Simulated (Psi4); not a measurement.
# HBr (SMILES Br), step by step

Wanted: a structure relaxation (CAM-B3LYP-D3(BJ)/6-311G**), then the harmonic vibrations, then the energy (MP2/cc-pVTZ) of HBr. 

The results are computed with Psi4 1.11.

**Experimental background.**

From NIST CCCBDB, for the gas: dipole moment 0.83 D.

Huber and Herzberg, Constants of Diatomic Molecules quotes, for the gas: bond length 1.41444 Å; harmonic wavenumber 2648.97 cm⁻¹.

How close the calculation comes is told below.

## 1. The molecule

The species is HBr (2 atoms), meant as a singlet with charge 0. SMILES: `Br`. All atoms were displaced at random from a relaxed shape. The run starts from this shape.

Bond lengths: Br1–H2 1.407 Å.

## 2. A geometry optimisation at CAM-B3LYP-D3(BJ)/6-311G(d,p) (density fitting with def2-universal-jkfit) (run 1)

job.in reads:

```
memory 1.6 GB

molecule system {
  0 1
  Br    -0.602239     0.285945    -0.353374
  H      0.557979    -0.187126     0.285760
}

set basis 6-311G**
set geom_maxiter 60
set df_basis_scf def2-universal-jkfit

optimize('cam-b3lyp-d3bj2b')
```

Run with:

```
$ psi4 -n 1 job.in job.out
```

job.out:

```text
Psi4 1.11 release

gradient() will perform analytic gradient computation.

   => Loading Basis Set <=

    Name: 6-311G**
    Role: ORBITAL
    Keyword: BASIS

   => CAM-B3LYP-D3(BJ): Empirical Dispersion <=

        s6 =       1.000000
        s8 =       2.067400
        a1 =       0.370800
        a2 =       5.474300

         ---------------------------------------------------------
                                   SCF
                              RKS Reference
                        1 Threads,   1525 MiB Core
         ---------------------------------------------------------

  ==> Geometry <==

    Molecular point group: c2v
    Full point group: C_inf_v

    Geometry (in Angstrom), charge = 0, multiplicity = 1:

       Center              X                  Y                   Z               Mass
    ------------   -----------------  -----------------  -----------------  -----------------
         BR           0.000000000000    -0.000000000000    -0.017735874177    78.918337600000
         H            0.000000000000     0.000000000000     1.388818159097     1.007825032230

  Running in c2v symmetry.

  Rotational constants: A = ************  B =      8.56268  C =      8.56268 [cm^-1]
  Rotational constants: A = ************  B = 256702.59057  C = 256702.59057 [MHz]
  Nuclear repulsion =   13.167785904627486

  Charge       = 0
  Multiplicity = 1
  Electrons    = 36
  Nalpha       = 18
  Nbeta        = 18

  ==> Algorithm <==

  SCF Algorithm Type is DF.
  DIIS enabled.
  MOM disabled.
  Fractional occupation disabled.
  Guess Type is SAD.
  Energy threshold   = 1.00e-08
  Density threshold  = 1.00e-08
  Integral threshold = 1.00e-12

  ==> Primary Basis <==

  Basis Set: 6-311G**
    Blend: 6-311G**
    Number of shells: 22
    Number of basis functions: 50
    Number of Cartesian functions: 53
    Spherical Harmonics?: true
    Max angular momentum: 2

  ==> DFT Potential <==

   => LibXC <=

    Version 7.1.2

   => Composite Functional: CAM-B3LYP-D3BJ2B <=

    CAM-B3LYP-d3bj2b Hyb-GGA Exchange-Correlation Functional

    Deriv               =              1
    GGA                 =           TRUE
    Meta                =          FALSE

    Exchange Hybrid     =           TRUE
    MP2 Hybrid          =          FALSE

   => Exchange Functionals <=

    0.3500         Becke 88 [omega = 0.3300]
    0.4600   Short-range recipe for B88 functional - erf [omega = 0.3300]

   => Exact (HF) Exchange <=

    0.4600            HF,LR [omega = 0.3300]
    0.1900               HF

   => Correlation Functionals <=

    0.1900   Vosko, Wilk & Nusair (VWN5)
    0.8100   Lee, Yang & Parr

   => LibXC Density Thresholds  <==

    XC_HYB_GGA_XC_CAM_B3LYP:  1.00E-14

   => Molecular Quadrature <=

    Radial Scheme          =       TREUTLER
    Pruning Scheme         =           NONE
    Nuclear Scheme         =       TREUTLER

    Blocking Scheme        =         OCTREE
    BS radius alpha        =              1
    Pruning alpha          =              1
    Radial Points          =             75
    Spherical Points       =            302
    Total Points           =          42447
    Total Blocks           =            378
    Max Points             =            256
    Max Functions          =             50
    Weights Tolerance      =       1.00E-15

   => Loading Basis Set <=

    Name: DEF2-UNIVERSAL-JKFIT
    Role: JKFIT
    Keyword: DF_BASIS_SCF

  ==> Integral Setup <==

  DFHelper Memory: AOs need 0.017 GiB; user supplied 1.069 GiB.
  SCF_SUBTYPE=INCORE selected. In-core MEM_DF algorithm will be used.
  Using in-core AOs.

  ==> MemDFJK: Density-Fitted J/K Matrices <==

    J tasked:                   Yes
    K tasked:                   Yes
    wK tasked:                  Yes
    Omega:                3.300E-01
    Memory [MiB]:              1095
    Algorithm:                 Core
    Schwarz Cutoff:           1E-12
    Mask sparsity (%):       0.0000
    Fitting Condition:        1E-10

   => Auxiliary Basis Set <=

  Basis Set: DEF2-UNIVERSAL-JKFIT
    Blend: DEF2-UNIVERSAL-JKFIT
    Number of shells: 66
    Number of basis functions: 284
    Number of Cartesian functions: 391
    Spherical Harmonics?: true
    Max angular momentum: 5

  Cached 100.0% of DFT collocation blocks in 0.048 [GiB].

  Minimum eigenvalue in the overlap matrix is 1.0723793419E-02.
  Reciprocal condition number of the overlap matrix is 2.6651236355E-03.
    Using symmetric orthogonalization.

  ==> Pre-Iterations <==

  SCF Guess: Superposition of Atomic Densities via on-the-fly atomic UHF (no occupation information).

   -------------------------
    Irrep   Nso     Nmo
   -------------------------
     A1        25      25
     A2         3       3
     B1        11      11
     B2        11      11
   -------------------------
    Total      50      50
   -------------------------

  ==> Iterations <==

                           Total Energy        Delta E     RMS |[F,P]|

[... 1 line left out ...]
   @DF-RKS iter   1: -2574.41237211301268   -1.15831e+00   7.22673e-02 ADIIS/DIIS
[... 1 line left out ...]
   @DF-RKS iter   3: -2574.84698184138597   -4.18443e-01   1.19789e-03 ADIIS/DIIS
[... 1 line left out ...]
   @DF-RKS iter   5: -2574.84709797456298   -3.59672e-06   3.75538e-05 DIIS
[... 1 line left out ...]
   @DF-RKS iter   7: -2574.84709856392101   -6.81393e-09   1.29526e-06 DIIS
[... 1 line left out ...]
   @DF-RKS iter   9: -2574.84709856459813   -1.36424e-12   3.60150e-09 DIIS
[... 27 lines left out ...]
    Final Occupation by Irrep:
[... 9 lines left out ...]
    Nuclear Repulsion Energy =             13.1677859046274861
[... 1 line left out ...]
    Two-Electron Energy =                1092.6232731372870148
[... 1 line left out ...]
    Empirical Dispersion Energy =          -0.0002778497270429
[... 1 line left out ...]
    Total Energy =                      -2574.8470985645981273
[... 15 lines left out ...]
 Dipole Y            :          0.0000000            0.0000000            0.0000000
[... 72 lines left out ...]
    Weights Tolerance      =       1.00E-15
[... 35 lines left out ...]
	Measures of convergence in internal coordinates in au.
[... 6 lines left out ...]
	  Convergence Criteria     1.00e-06 *    3.00e-04 *             o    1.20e-03 *             o~
[... 105 lines left out ...]
   @DF-RKS iter   0: -2574.84054827112141   -2.57484e+03   1.84075e-03
[... 1 line left out ...]
   @DF-RKS iter   2: -2574.84718686354017   -1.05245e-05   9.65432e-05 DIIS
[... 1 line left out ...]
   @DF-RKS iter   4: -2574.84719088541942   -1.74441e-08   1.80266e-06 DIIS
[... 1 line left out ...]
   @DF-RKS iter   6: -2574.84719088651718   -1.54159e-10   1.70325e-07 DIIS
[... 1 line left out ...]
   @DF-RKS iter   8: -2574.84719088652719   -9.09495e-13   8.22273e-10 DIIS
[... 7 lines left out ...]
    Final Occupation by Irrep:
[... 9 lines left out ...]
    Nuclear Repulsion Energy =             13.0004103061942633
[... 1 line left out ...]
    Two-Electron Energy =                1092.4580865077234648
[... 1 line left out ...]
    Empirical Dispersion Energy =          -0.0002778372806428
[... 1 line left out ...]
    Total Energy =                      -2574.8471908865276419
[... 15 lines left out ...]
 Dipole Y            :          0.0000000            0.0000000            0.0000000
[... 40 lines left out ...]
    Weights Tolerance      =       1.00E-15
[... 35 lines left out ...]
	Measures of convergence in internal coordinates in au.
[... 6 lines left out ...]
	  Convergence Criteria     1.00e-06 *    3.00e-04 *             o    1.20e-03 *             o
[... 57 lines left out ...]
  Minimum eigenvalue in the overlap matrix is 1.0755260467E-02.
  Reciprocal condition number of the overlap matrix is 2.6830177652E-03.
    Using symmetric orthogonalization.

  ==> Iterations <==

                           Total Energy        Delta E     RMS |[F,P]|

   @DF-RKS iter   0: -2574.84857455038491   -2.57485e+03   3.70054e-04
   @DF-RKS iter   1: -2574.84719719673376    1.37735e-03   3.40346e-05 DIIS
   @DF-RKS iter   2: -2574.84719763687599   -4.40142e-07   1.97871e-05 DIIS
   @DF-RKS iter   3: -2574.84719780478190   -1.67906e-07   2.73541e-06 DIIS
   @DF-RKS iter   4: -2574.84719780550859   -7.26686e-10   3.72899e-07 DIIS
   @DF-RKS iter   5: -2574.84719780554724   -3.86535e-11   1.61179e-07 DIIS
   @DF-RKS iter   6: -2574.84719780555452   -7.27596e-12   3.47594e-08 DIIS
   @DF-RKS iter   7: -2574.84719780555497   -4.54747e-13   2.13620e-09 DIIS
  Energy and wave function converged.

  ==> Post-Iterations <==

   Electrons on quadrature grid:
      Ntotal   =   36.0000005355 ; deviation = 5.355e-07

    Orbital Energies [Eh]
    ---------------------

    Doubly Occupied:

       1A1  -482.901814     2A1   -62.551465     3A1   -56.373443
       1B1   -56.369621     1B2   -56.369621     4A1    -8.772868
       5A1    -6.605978     2B2    -6.592932     2B1    -6.592932
       6A1    -2.719082     3B1    -2.714934     3B2    -2.714934
       1A2    -2.704726     7A1    -2.704726     8A1    -0.879629
       9A1    -0.511050     4B2    -0.370729     4B1    -0.370729

    Virtual:

      10A1     0.027304    11A1     0.222378     5B1     0.334912
       5B2     0.334912    12A1     0.339603    13A1     0.537117
       6B2     0.620281     6B1     0.620281     2A2     0.683239
[... 7 lines of this table left out ...]
      24A1   289.722945    25A1  1020.406935

    Final Occupation by Irrep:
             A1    A2    B1    B2
    DOCC [     9,    1,    4,    4 ]
    NA   [     9,    1,    4,    4 ]
    NB   [     9,    1,    4,    4 ]

  @DF-RKS Final Energy: -2574.84719780555497

   => Energetics <=

    Nuclear Repulsion Energy =             13.0343065312161297
    One-Electron Energy =               -3608.6120645827490989
    Two-Electron Energy =                1092.4915752476181297
    DFT Exchange-Correlation Energy =     -71.7607371619773176
    Empirical Dispersion Energy =          -0.0002778396632180
    VV10 Nonlocal Energy =                  0.0000000000000000
    Total Energy =                      -2574.8471978055554246

Computation Completed

Properties will be evaluated at   0.000000,   0.000000,   0.000000 [a0]

Properties computed using the SCF density matrix

 Multipole Moments:

 ------------------------------------------------------------------------------------
     Multipole            Electronic (a.u.)      Nuclear  (a.u.)        Total (a.u.)
 ------------------------------------------------------------------------------------

 L = 1.  Multiply by 2.5417464519 to convert [e a0] to [Debye]
 Dipole X            :          0.0000000           -0.0000000           -0.0000000
 Dipole Y            :          0.0000000            0.0000000            0.0000000
 Dipole Z            :         -1.0275015            1.4662914            0.4387899
 Magnitude           :                                                    0.4387899

 ------------------------------------------------------------------------------------

	total time  =          0 seconds =       0.00 minutes

         ------------------------------------------------------------
                                   SCF GRAD
         ------------------------------------------------------------

  ==> Geometry <==

    Molecular point group: c2v
    Full point group: C_inf_v

    Geometry (in Angstrom), charge = 0, multiplicity = 1:

       Center              X                  Y                   Z               Mass
    ------------   -----------------  -----------------  -----------------  -----------------
         BR           0.000000000000     0.000000000000    -0.017917500516    78.918337600000
         H           -0.000000000000     0.000000000000     1.403040517396     1.007825032230

  Nuclear repulsion =   13.034306531216130

   => Molecular Quadrature <=

    Radial Scheme          =       TREUTLER
    Pruning Scheme         =           NONE
    Nuclear Scheme         =       TREUTLER

    Blocking Scheme        =         OCTREE
    BS radius alpha        =              1
    Pruning alpha          =              1
    Radial Points          =             75
    Spherical Points       =            302
    Total Points           =          42447
    Total Blocks           =            378
    Max Points             =            256
    Max Functions          =             50
    Weights Tolerance      =       1.00E-15

  -Total Gradient:
     Atom            X                  Y                   Z
    ------   -----------------  -----------------  -----------------
       1        0.000000000000     0.000000000000    -0.000070820336
       2       -0.000000000000    -0.000000000000     0.000066488693

	total time  =          1 seconds =       0.02 minutes

    			-----------------------------------------

    			 OPTKING 3.0: for geometry optimizations

    			        with contributions from

    			-----------------------------------------

	                            ===> Fragment 1 <==

	 Z (Atomic Numbers)          Masses                          Geom
	      35.000000            78.918338          0.00000000  0.00000000 -0.03385917
	       1.000000             1.007825         -0.00000000  0.00000000  2.65136232

	 - Coordinate -           - BOHR/RAD -       - ANG/DEG -
	 R(1,2)           =         2.685221           1.420958

	        --- Internal Coordinate Step in ANG or DEG, aJ/ANG or AJ/DEG ---
	-------------------------------------------------------------------------------
	           Coordinate      Previous         Force          Change          New
	           ----------      --------        ------          ------        ------
	               R(1,2)       1.42096       -0.00057       -0.00013       1.42083
	-------------------------------------------------------------------------------

	                                 ==> Convergence Check <==

	Measures of convergence in internal coordinates in au.

	Criteria marked as inactive (o), active & met (*), and active & unmet ( ).

	----------------------------------------------------------------------------------------------
	   Step    Total Energy     Delta E     Max Force     RMS Force      Max Disp      RMS Disp
	----------------------------------------------------------------------------------------------
	  Convergence Criteria     1.00e-06 *    3.00e-04 *             o    1.20e-03 *             o
	----------------------------------------------------------------------------------------------
	     3   -2574.84719781   -6.92e-06      6.87e-05 *    6.87e-05 o    2.49e-04 *    2.49e-04 o  ~
	----------------------------------------------------------------------------------------------

Next Geometry in Ang
	Fragment 1 (Ang)

	   Br   0.0000000000   0.0000000000  -0.0178517232
	    H  -0.0000000000   0.0000000000   1.4029747401

    Final optimized geometry and variables:
    Molecular point group: c2v
    Full point group: C_inf_v

    Geometry (in Angstrom), charge = 0, multiplicity = 1:

    BR           0.000000000000    -0.000000000000    -0.017917500516
    H            0.000000000000     0.000000000000     1.403040517396

    Psi4 run time: 0:00:04.47

[set-up sections that repeat, and orbital energies of the middle runs, are left out above]
```

The script printed:

```text
Optimizer: Optimization complete!
```

Run time: 5.1 s. Hardware: 1 thread of AMD EPYC 9R45 (Zen 5), shared host; peak memory 0.3 GiB.

The path in brief:

```tsv
step	energy from the first frame kept (eV)	largest force (eV/Å)
0	0.0000	0.3831
1	-0.0025	0.0986
2	-0.0027	0.0036
```

After the run. Bond lengths: Br1–H2 1.421 Å.

[end of part 1 of 2]
